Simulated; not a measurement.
# CaWO4: one candidate structure, part 4 of 4

Aim: relax CaWO4 from this start, structure reported for this formula (I4_1/a, No. 88), and see where it ends.

DFT PBE, scalar-relativistic, plane waves, PAW.

### 5 Changing settings: xc_grid 4, occupations.method methfessel_paxton, occupations.width 0.025, f_tol 0.02, max_displacement 0.1

The input, input.yaml:

```yaml
crystal:
  lattice:
    - [-2.6507246916, 2.6507246916, 5.7548352634]
    - [2.6507246916, -2.6507246916, 5.7548352634]
    - [2.6507246916, 2.6507246916, -5.7548352634]
  atoms:
    - { symbol: Ca, position: [0.25, 0.75, 0.5] }
    - { symbol: Ca, position: [0.5, 0.5, 0.0] }
    - { symbol: W, position: [0.75, 0.25, 0.5] }
    - { symbol: W, position: [0.0, 0.0, 0.0] }
    - { symbol: O, position: [0.5933930373, 0.4850350176, 0.407614861] }
    - { symbol: O, position: [0.2350350176, 0.3274201566, 0.3916419803] }
    - { symbol: O, position: [0.0774201566, 0.1857781763, 0.592385139] }
    - { symbol: O, position: [0.9357781763, 0.8433930373, 0.6083580197] }
    - { symbol: O, position: [0.1566069627, 0.7649649824, 0.092385139] }
    - { symbol: O, position: [0.5149649824, 0.9225798434, 0.1083580197] }
    - { symbol: O, position: [0.6725798434, 0.0642218237, 0.907614861] }
    - { symbol: O, position: [0.8142218237, 0.4066069627, 0.8916419803] }
basis:
  ecutwfc: 420
  xc_grid: 4
kpoints:
  mp_grid: { grid: [6, 6, 6] }
hamiltonian:
  xc: pbe
scf:
  occupations: { method: methfessel_paxton, width: 0.025 }
output:
  forces: true
  eigenvalues: true
  stress: true
relax:
  adjacent_minimum: "off"
  f_tol: 0.02
  max_steps: 80
  cell: { stress_tol: 0.05 }
  max_displacement: 0.1
```

The run is started by

```sh
$ dft run input.yaml --threads 1 --pin off --max-ram 2560MiB --backend cpu --events-out ev --progress --plain --runs-dir out
```

Standard output:

```text
Warning: RAYON_NUM_THREADS=1 ignored (pool sized by the plan → 1); use --threads N
Engine: dft, aarch64-unknown-linux-gnu
Pseudopotentials: kind: paw
Pseudopotential: Ca, paw, valence charge 10, recommended cutoff 420 eV (normal), Ca.paw
Pseudopotential: W, paw, valence charge 14, recommended cutoff 420 eV (normal), W.paw
Pseudopotential: O, paw, valence charge 6, recommended cutoff 420 eV (normal), O.paw
Functional definition: PBE
  parameter kappa = 0.804
  parameter beta = 0.06672455060314922
  exchange = pbe_x(kappa = kappa, mu = beta*pi^2/3)
  correlation = pbe_c(beta = beta)
Crystal: 12 atoms, lattice volume = 161.742 Å³
Basis set: ecut = 420 eV, 3171 PW (Γ), exchange–correlation on 192×192×192 points (64 copies of the dense FFT grid, shifted against one another)
Bands: 60, of which v1, the nominal top of the filled ones, is band 48 counted from 1 (47 counted from 0)
Symmetry: 8 space group operations
Space group: I41/a (ITA 88), of the structure as read, at distance tolerance 5.4e-5 Å
k-points: 36 of 216
Non-local potential: Ca, projectors of the file, l = 0: 3, l = 1: 2, l = 2: 2
Non-local potential: W, projectors of the file, l = 0: 3, l = 1: 2, l = 2: 2, l = 3: 1
Non-local potential: O, projectors of the file, l = 0: 2, l = 1: 2, l = 2: 1
PAW form: soft (Blöchl's): semilocal exchange-correlation on the pseudo side does not see the compensation charge
PAW one-centre angular grid: Ca, 110 points (default); XC on 64 Gauss nodes
PAW one-centre angular grid: W, 590 points (default); XC on 64 Gauss nodes
PAW one-centre angular grid: O, 110 points (default); XC on 64 Gauss nodes
Initial density: superposition of atomic densities (neutral atoms: chi_scale 0, normalization atom), corrected by the library's trained network
Initial wavefunctions: pseudopotential atomic-orbital guess
Functional: x = pbe(κ = 0.804, μ = 0.2195149727645171), c = pbe(β = 0.06672455060314922)
SCF iter   1: F=—  HF=-28955.042630 eV  |F-HF|=—  |Δ(HF+E_count)|=         —  Δρ=1.11e-3  dr2=1.00e-3  ethr=1.77e-3  ⟨swp⟩=7.7  Hψ=9877  notcnv=0  defer=17
preconditioner: auto → Resta (q_TF=auto, 2.501 Å⁻¹)  ε∞=4.4  [insulator: Δε(μ)=4.130 eV  Ē_g=13.836 eV  σ=0.025 eV  W_gap=1.00  n_scr=36 (ndim 8)  ℏωp=25.5 eV  f_vac=0.044  D(μ)=0.00/eV (n_scr^D=0)  ε∞_Penn≈4.4]
SCF iter   2: F=—  HF=-28955.044038 eV  |F-HF|=—  |Δ(HF+E_count)|=   1.41e-3  S|Δr|=    0.00e0  Δρ=6.14e-4  dr2=2.00e-4  ethr=1.04e-6  ⟨swp⟩=2.1  Hψ=4234  notcnv=0  defer=216
SCF iter   3: F=—  HF=-28955.044631 eV  |F-HF|=—  |Δ(HF+E_count)|=   5.93e-4  S|Δr|=    0.00e0  Δρ=2.75e-4  dr2=8.09e-5  ethr=2.08e-7  ⟨swp⟩=2.0  Hψ=3024  notcnv=0  defer=216
SCF iter   4: F=—  HF=-28955.044504 eV  |F-HF|=—  |Δ(HF+E_count)|=   1.27e-4  S|Δr|=    0.00e0  Δρ=6.41e-5  dr2=3.75e-6  ethr=8.43e-8  ⟨swp⟩=2.1  Hψ=2806  notcnv=0  defer=216
SCF iter   5: F=—  HF=-28955.044509 eV  |F-HF|=—  |Δ(HF+E_count)|=   5.15e-6  S|Δr|=    0.00e0  Δρ=1.38e-5  dr2=3.01e-7  ethr=3.91e-9  ⟨swp⟩=2.7  Hψ=3404  notcnv=0  defer=216
SCF iter   6: F=-28955.044509 eV  HF=-28955.044509 eV  |F-HF|=5.66e-8  |Δ(HF+E_count)|=   2.93e-7  S|Δr|=    0.00e0  Δρ=5.14e-6  dr2=4.04e-8  ethr=1.04e-10  ⟨swp⟩=11.5  Hψ=10154  notcnv=0
SCF 1 converged in 6 iterations: F = -28955.044509 eV  dr2 = 4.04e-8
relax step   1: F+E_penalty+E_count = -28955.04450927 eV  Δ(F+E_penalty+E_count) = +0.000e0 eV  max|allowed force component| = 2.060e-2 eV/Å  Δτ_max = 0.0000 Å  P = +0.207 GPa  Ω = 161.742 Å³  (6 SCF iters, dr2 threshold 1.00e-7 eV, accepted)
Crystal: 12 atoms, lattice volume = 162.199 Å³
Initial density: handed on by an earlier stage of this run
Initial wavefunctions: those handed on with the density
iter 1 solved again at ethr=1.10e-6 eV; its pass at ethr=3.10e-3 eV (dr2=1.06e-3 eV) is discarded
SCF iter   1: F=—  HF=-28955.043494 eV  |F-HF|=—  |Δ(HF+E_count)|=         —  Δρ=7.73e-4  dr2=1.07e-3  ethr=1.10e-6  ⟨swp⟩=2.5  Hψ=8290  notcnv=0
preconditioner: auto → Resta (q_TF=auto, 2.500 Å⁻¹)  ε∞=4.4  [insulator: Δε(μ)=4.112 eV  Ē_g=13.814 eV  σ=0.025 eV  W_gap=1.00  n_scr=36 (ndim 8)  ℏωp=25.4 eV  f_vac=0.044  D(μ)=0.00/eV (n_scr^D=0)  ε∞_Penn≈4.4]
SCF iter   2: F=—  HF=-28955.043326 eV  |F-HF|=—  |Δ(HF+E_count)|=   1.68e-4  S|Δr|=    0.00e0  Δρ=4.15e-4  dr2=2.28e-4  ethr=1.10e-6  ⟨swp⟩=2.0  Hψ=2757  notcnv=0
SCF iter   3: F=—  HF=-28955.043299 eV  |F-HF|=—  |Δ(HF+E_count)|=   2.63e-5  S|Δr|=    0.00e0  Δρ=2.20e-4  dr2=7.79e-5  ethr=2.37e-7  ⟨swp⟩=2.0  Hψ=2923  notcnv=0
SCF iter   4: F=—  HF=-28955.043087 eV  |F-HF|=—  |Δ(HF+E_count)|=   2.13e-4  S|Δr|=    0.00e0  Δρ=3.49e-5  dr2=1.82e-6  ethr=8.11e-8  ⟨swp⟩=2.9  Hψ=3386  notcnv=0
SCF iter   5: F=—  HF=-28955.043088 eV  |F-HF|=—  |Δ(HF+E_count)|=   1.14e-6  S|Δr|=    0.00e0  Δρ=9.14e-6  dr2=1.51e-7  ethr=1.90e-9  ⟨swp⟩=2.1  Hψ=2979  notcnv=0
SCF iter   6: F=-28955.043088 eV  HF=-28955.043088 eV  |F-HF|=1.11e-8  |Δ(HF+E_count)|=   1.79e-7  S|Δr|=    0.00e0  Δρ=1.94e-6  dr2=5.70e-9  ethr=1.52e-10  ⟨swp⟩=7.5  Hψ=8946  notcnv=0
SCF 2 converged in 6 iterations: F = -28955.043088 eV  dr2 = 5.70e-9
relax step   2: F+E_penalty+E_count = -28955.04308802 eV  Δ(F+E_penalty+E_count) = +1.421e-3 eV  max|allowed force component| = 1.609e-2 eV/Å  Δτ_max = 0.0076 Å  P = -0.061 GPa  Ω = 162.199 Å³  energy of the carried Pulay correction = -1.662e-3 eV  (6 SCF iters, dr2 threshold 1.46e-7 eV, accepted)
Crystal: 12 atoms, lattice volume = 162.123 Å³
iter 1 solved again at ethr=1.02e-7 eV; its pass at ethr=3.10e-3 eV (dr2=9.75e-5 eV) is discarded
SCF iter   1: F=—  HF=-28955.043718 eV  |F-HF|=—  |Δ(HF+E_count)|=         —  Δρ=2.76e-4  dr2=1.03e-4  ethr=1.02e-7  ⟨swp⟩=2.9  Hψ=7551  notcnv=0
preconditioner: auto → Resta (q_TF=auto, 2.500 Å⁻¹)  ε∞=4.4  [insulator: Δε(μ)=4.123 eV  Ē_g=13.824 eV  σ=0.025 eV  W_gap=1.00  n_scr=36 (ndim 8)  ℏωp=25.4 eV  f_vac=0.044  D(μ)=0.00/eV (n_scr^D=0)  ε∞_Penn≈4.4]
SCF iter   2: F=—  HF=-28955.043708 eV  |F-HF|=—  |Δ(HF+E_count)|=   1.03e-5  S|Δr|=    0.00e0  Δρ=1.54e-4  dr2=3.15e-5  ethr=1.02e-7  ⟨swp⟩=2.5  Hψ=3102  notcnv=0
SCF iter   3: F=—  HF=-28955.043703 eV  |F-HF|=—  |Δ(HF+E_count)|=   4.42e-6  S|Δr|=    0.00e0  Δρ=8.32e-5  dr2=1.04e-5  ethr=3.28e-8  ⟨swp⟩=2.8  Hψ=3273  notcnv=0
SCF iter   4: F=—  HF=-28955.043502 eV  |F-HF|=—  |Δ(HF+E_count)|=   2.01e-4  S|Δr|=    0.00e0  Δρ=1.06e-5  dr2=1.45e-7  ethr=1.08e-8  ⟨swp⟩=2.0  Hψ=3014  notcnv=0
SCF iter   5: F=-28955.043502 eV  HF=-28955.043502 eV  |F-HF|=8.19e-9  |Δ(HF+E_count)|=   1.33e-7  S|Δr|=    0.00e0  Δρ=1.94e-6  dr2=6.48e-9  ethr=2.00e-11  ⟨swp⟩=9.2  Hψ=10056  notcnv=0
SCF 3 converged in 5 iterations: F = -28955.043502 eV  dr2 = 6.48e-9
relax step   3: F+E_penalty+E_count = -28955.04350214 eV  Δ(F+E_penalty+E_count) = -4.141e-4 eV  max|allowed force component| = 1.135e-3 eV/Å  Δτ_max = 0.0034 Å  P = -0.007 GPa  Ω = 162.123 Å³  energy of the carried Pulay correction = -1.388e-3 eV  (5 SCF iters, dr2 threshold 1.92e-8 eV, accepted)
Initial wavefunctions: pseudopotential atomic-orbital guess (no wavefunctions were taken with the density)
iter 1 solved again at ethr=1.28e-8 eV; its pass at ethr=3.10e-3 eV (dr2=1.23e-5 eV) is discarded
SCF iter   1: F=—  HF=-28955.044773 eV  |F-HF|=—  |Δ(HF+E_count)|=         —  Δρ=4.08e-5  dr2=1.15e-7  ethr=1.28e-8  ⟨swp⟩=4.4  Hψ=17123  notcnv=0
preconditioner: auto → Resta (q_TF=auto, 2.500 Å⁻¹)  ε∞=4.4  [insulator: Δε(μ)=4.122 eV  Ē_g=13.823 eV  σ=0.025 eV  W_gap=1.00  n_scr=36 (ndim 8)  ℏωp=25.4 eV  f_vac=0.044  D(μ)=0.00/eV (n_scr^D=0)  ε∞_Penn≈4.4]
SCF iter   2: F=—  HF=-28955.044602 eV  |F-HF|=—  |Δ(HF+E_count)|=   1.71e-4  S|Δr|=    0.00e0  Δρ=2.05e-5  dr2=4.04e-8  ethr=1.20e-10  ⟨swp⟩=2.0  Hψ=3379  notcnv=0
SCF iter   3: F=—  HF=-28955.044612 eV  |F-HF|=—  |Δ(HF+E_count)|=   9.40e-6  S|Δr|=    0.00e0  Δρ=8.05e-6  dr2=8.17e-9  ethr=4.21e-11  ⟨swp⟩=2.0  Hψ=2827  notcnv=0
SCF iter   4: F=—  HF=-28955.044613 eV  |F-HF|=—  |Δ(HF+E_count)|=   1.60e-6  S|Δr|=    0.00e0  Δρ=4.28e-7  dr2=2.58e-10  ethr=8.51e-12  ⟨swp⟩=2.0  Hψ=3046  notcnv=0
SCF iter   5: F=-28955.044613 eV  HF=-28955.044613 eV  |F-HF|=5.20e-10  |Δ(HF+E_count)|=  5.17e-10  S|Δr|=    0.00e0  Δρ=1.96e-7  dr2=5.72e-11  ethr=1.00e-12  ⟨swp⟩=5.8  Hψ=7930  notcnv=0
SCF 4 converged in 5 iterations: F = -28955.044613 eV  dr2 = 5.72e-11
relax step   4: F+E_penalty+E_count = -28955.04461333 eV  Δ(F+E_penalty+E_count) = -1.111e-3 eV  max|allowed force component| = 1.163e-3 eV/Å  Δτ_max = 0.0000 Å  P = +0.008 GPa  Ω = 162.123 Å³  stress off target by 2.27e-2 GPa  SCF on the basis re-selected at this cell (its energy is not comparable with the rows above)  (5 SCF iters)
basis re-selected at this cell: Δ(F+E_penalty+E_count) = -1.111e-3 eV, ΔP = +0.015 GPa vs the last step (what re-selecting the basis moved, of the pressure what is left beyond the Pulay correction that the steps carried, after the strain that the cell walked since its last selection, with what the two solves' SCF thresholds leave and, on support functions, any second-order correction that the steps lacked; it is no measure of the basis error at this ecutwfc). This SCF's stress stands 2.27e-2 GPa from its target on what of the cell is left free (relax.cell.stress_tol is 5.00e-2 GPa) and its largest allowed force component is 1.16e-3 eV/Å (relax.f_tol is 2.00e-2 eV/Å): within both
SCF converged after 5 iterations
Stability not checked: this state was not tested for a lower state beside it, because cold or Methfessel-Paxton smearing, or corrected tetrahedra, fill the levels in a way that the test cannot read (fill_not_monotonic; see scf.lower_state_search)
Free energy (F): -28955.044613 eV
Harris-Foulkes:  -28955.044613 eV  (|F-HF|=5.20e-10)
Internal energy: -28955.044613 eV  (E = F + TS)
E sigma→0 (E₀):  -28955.044613 eV
Fermi energy:    8.892453 eV
Step filling:    the computed levels leave a gap of 4.1215 eV = 164.9 smearing widths at the electron count; against every level under it full and every level over it empty, smearing changes F+E_penalty+E_count by +0.00e0 meV and its σ→0 estimate by +0.00e0 meV
--- Per-component energies (eV) ---
  E_band       = -838.868811
  E_kinetic    = 2847.114869
  E_local      = -6542.243653  (includes V_loc(G=0)·N_el)
  E_nonlocal   = 509.116974
  E_hartree    = 2288.777600
  E_xc         = -1396.041944
  E_vxc        = -1568.869609  (∫ρ·V_xc dr)
  E_paw        = -20104.125100  (= ΣΔE_a)
  E_vpaw       = -661.562056  (= ΣTr[D̂ρ^β])
  E_aug_tail   = 0.019603  (compensation charges beyond the density's cutoff)
  E_ewald      = -6557.662962
  E_smearing   = -0.000000  (= −TS)
  E_closure    = 0.000000  (closes the sum)
  Σ components = -28955.044613   (vs F -28955.044613, Δ=0.00e0)
--- Forces (eV/Å), atoms counted from 1 ---
  atom   1  Ca     0.00000000     0.00000000     0.00000000
  atom   2  Ca     0.00000000     0.00000000     0.00000000
  atom   3  W      0.00000000     0.00000000     0.00000000
  atom   4  W      0.00000000    -0.00000000     0.00000000
  atom   5  O      0.00048451    -0.00116293     0.00007057
  atom   6  O      0.00116293     0.00048451     0.00007057
  atom   7  O     -0.00048451     0.00116293     0.00007057
  atom   8  O     -0.00116293    -0.00048451     0.00007057
  atom   9  O     -0.00048451     0.00116293    -0.00007057
  atom  10  O     -0.00116293    -0.00048451    -0.00007057
  atom  11  O      0.00048451    -0.00116293    -0.00007057
  atom  12  O      0.00116293     0.00048451    -0.00007057
  max |Σ_I F_I| component: 1.95e-18 eV/Å
--- Stress (GPa, compression-positive) ---
        0.000367       0.000000       0.000000
       -0.000000       0.000367       0.000000
       -0.000000       0.000000       0.022733
  P = ⅓ Tr σ = 0.0078 GPa (0.078 kbar)
--- Band table (eV; the first three rows and the last of 36) ---
  k-point 0: bands = ["-66.6991", "-66.6985", "-31.1285", "-31.1206", "-31.1206", "-31.1149", "-31.1149", "-31.1054", "-30.9707", "-30.9580", "-12.2101", "-12.0940", "-12.0940", "-12.0888", "-12.0888", "-11.9506", "-10.3407", "-9.3736", "-9.2435", "-9.1724", "-9.1308", "-9.1308", "-9.0112", "-9.0112", "2.3860", "2.6938", "2.7316", "2.7316", "2.8301", "3.1276", "3.3750", "3.8536", "3.8536", "3.8909", "3.9450", "4.2024", "5.0246", "5.0246", "5.2473", "5.5937", "5.7118", "5.7118", "5.7508", "5.7508", "6.1711", "6.5218", "6.8316", "6.8316", "10.9532", "11.4220", "11.6556", "11.6822", "12.6536", "12.9440", "12.9440", "13.3712", "13.3712", "13.3973", "13.8593", "14.2508"]
  k-point 1: bands = ["-66.6991", "-66.6986", "-31.1283", "-31.1215", "-31.1205", "-31.1170", "-31.1140", "-31.1057", "-30.9681", "-30.9585", "-12.2137", "-12.1162", "-12.1146", "-12.0991", "-12.0687", "-11.9489", "-10.1808", "-9.4406", "-9.2274", "-9.2016", "-9.1953", "-9.0779", "-9.0544", "-9.0139", "2.4335", "2.5156", "2.7219", "2.9264", "3.0403", "3.2279", "3.3773", "3.7160", "3.7462", "3.8248", "3.9524", "4.2812", "4.8688", "5.0898", "5.1722", "5.5749", "5.7189", "5.7633", "5.8055", "5.8381", "6.2679", "6.4556", "6.5913", "6.7538", "11.0471", "11.4828", "11.5789", "11.7706", "12.7924", "12.8645", "13.1335", "13.2009", "13.3414", "13.5745", "14.1124", "14.3328"]
  k-point 2: bands = ["-66.6990", "-66.6987", "-31.1274", "-31.1236", "-31.1194", "-31.1190", "-31.1119", "-31.1070", "-30.9648", "-30.9609", "-12.2096", "-12.1539", "-12.1307", "-12.1008", "-12.0262", "-11.9561", "-9.8885", "-9.6241", "-9.3672", "-9.2058", "-9.2005", "-9.0830", "-9.0206", "-9.0170", "2.4791", "2.6567", "2.7081", "2.9658", "3.1031", "3.2484", "3.5472", "3.7163", "3.7458", "3.7942", "3.9512", "4.2612", "4.9626", "5.0629", "5.0892", "5.4479", "5.6561", "5.7618", "5.8537", "6.0309", "6.1030", "6.3315", "6.4555", "6.5822", "11.1445", "11.3497", "11.6256", "11.7960", "12.5791", "12.8573", "13.1604", "13.4169", "13.6576", "13.8494", "14.2211", "14.4189"]
  k-point 35: bands = ["-66.6988", "-66.6988", "-31.1243", "-31.1243", "-31.1181", "-31.1181", "-31.1112", "-31.1112", "-30.9632", "-30.9632", "-12.1848", "-12.1848", "-12.1161", "-12.1161", "-11.9905", "-11.9905", "-9.8047", "-9.8047", "-9.2381", "-9.2381", "-9.1791", "-9.1791", "-8.9715", "-8.9715", "2.5002", "2.5002", "2.9469", "2.9469", "3.1185", "3.1185", "3.5238", "3.5238", "3.5617", "3.5617", "4.4962", "4.4962", "4.8596", "4.8596", "4.8864", "4.8864", "5.4343", "5.4343", "6.3675", "6.3675", "6.4611", "6.4611", "6.7664", "6.7664", "11.1270", "11.1270", "11.4362", "11.4362", "12.7429", "12.7429", "13.6763", "13.6763", "13.9565", "13.9565", "14.1743", "14.1743"]
--- Relaxed structure (3 steps of the walk, 3 accepted, 1 SCFs on fresh bases) ---
  F+E_penalty+E_count = -28955.04461333 eV   max|allowed force component| = 1.163e-3 eV/Å   (the final SCF, on the basis selected at the relaxed cell)
  cell:  # Å, volume = 162.1234 Å³
    - [-2.6526589069448367, 2.6526589069448367, 5.760005991363815]
    - [2.6526589069448367, -2.6526589069448367, 5.760005991363815]
    - [2.6526589069448367, 2.6526589069448367, -5.760005991363815]
  atoms:
    - { symbol: Ca, position: [0.25, 0.75, 0.5] }
    - { symbol: Ca, position: [0.5, 0.5, 3.40850867412872e-20] }
    - { symbol: W, position: [0.75, 0.25, 0.5] }
    - { symbol: W, position: [1.4708171233640564e-20, -5.742880811131843e-21, 3.40850867412877e-20] }
    - { symbol: O, position: [0.5928075531926478, 0.4842823117191406, 0.4066724852635789] }
    - { symbol: O, position: [0.23428231171914057, 0.32760982645556175, 0.3914747585264928] }
    - { symbol: O, position: [0.07760982645556172, 0.18613506792906892, 0.5933275147364212] }
    - { symbol: O, position: [0.9361350679290691, 0.842807553192648, 0.6085252414735074] }
    - { symbol: O, position: [0.15719244680735234, 0.7657176882808596, 0.09332751473642115] }
    - { symbol: O, position: [0.5157176882808595, 0.9223901735444384, 0.1085252414735072] }
    - { symbol: O, position: [0.6723901735444384, 0.06386493207093105, 0.906672485263579] }
    - { symbol: O, position: [0.813864932070931, 0.4071924468073523, 0.8914747585264928] }
```

Wall time 78 s (1 thread of Arm Neoverse V2, shared host); peak memory 0.86 GiB.

| run | ending | energy change | pressure (GPa) | gap (eV) | force (eV/Å) | cycles | time |
| --- | --- | --- | --- | --- | --- | --- | --- |
| step 4 | converged | 0 | 0.0 | 4.12 | 0.00 | - | 75 s |
| variant | converged | 0.0 meV/atom (σ→0) | 0.0 | 4.12 | 0.00 | 22 | 78 s |

Changing the numerical grids, smearing, convergence setting and walk settings hardly moves the energy: 0.0 meV/atom.

### 6 Results

This closing draws on all 4 parts. Changes of volume or cell count from the first structure of part 1.

Formation energies count from the elements, computed with the same settings in runs not shown here.

| quantity | value |
| --- | --- |
| cell (conventional) | a = 5.305 Å, b = 5.305 Å, c = 11.520 Å, α = 90.00°, β = 90.00°, γ = 90.00° |
| space group | I4_1/a (No. 88) |
| volume | 13.51 Å³/atom |
| gap on the mesh | 4.12 eV |
| formation energy from the elements | -2.660 eV/atom |

What this shows: The space group stayed I4_1/a, and from the first guess the volume went from 13.03 to 13.51 Å³/atom. With -2.66 eV/atom it lies under the elements, which doesn't yet make it stable against other compounds of them. These runs have no spin-orbit coupling; with W it would split and shift bands.

The gaps are Kohn-Sham values of a semilocal functional, not quasiparticle or optical gaps. Such gaps usually fall short of the measured ones.
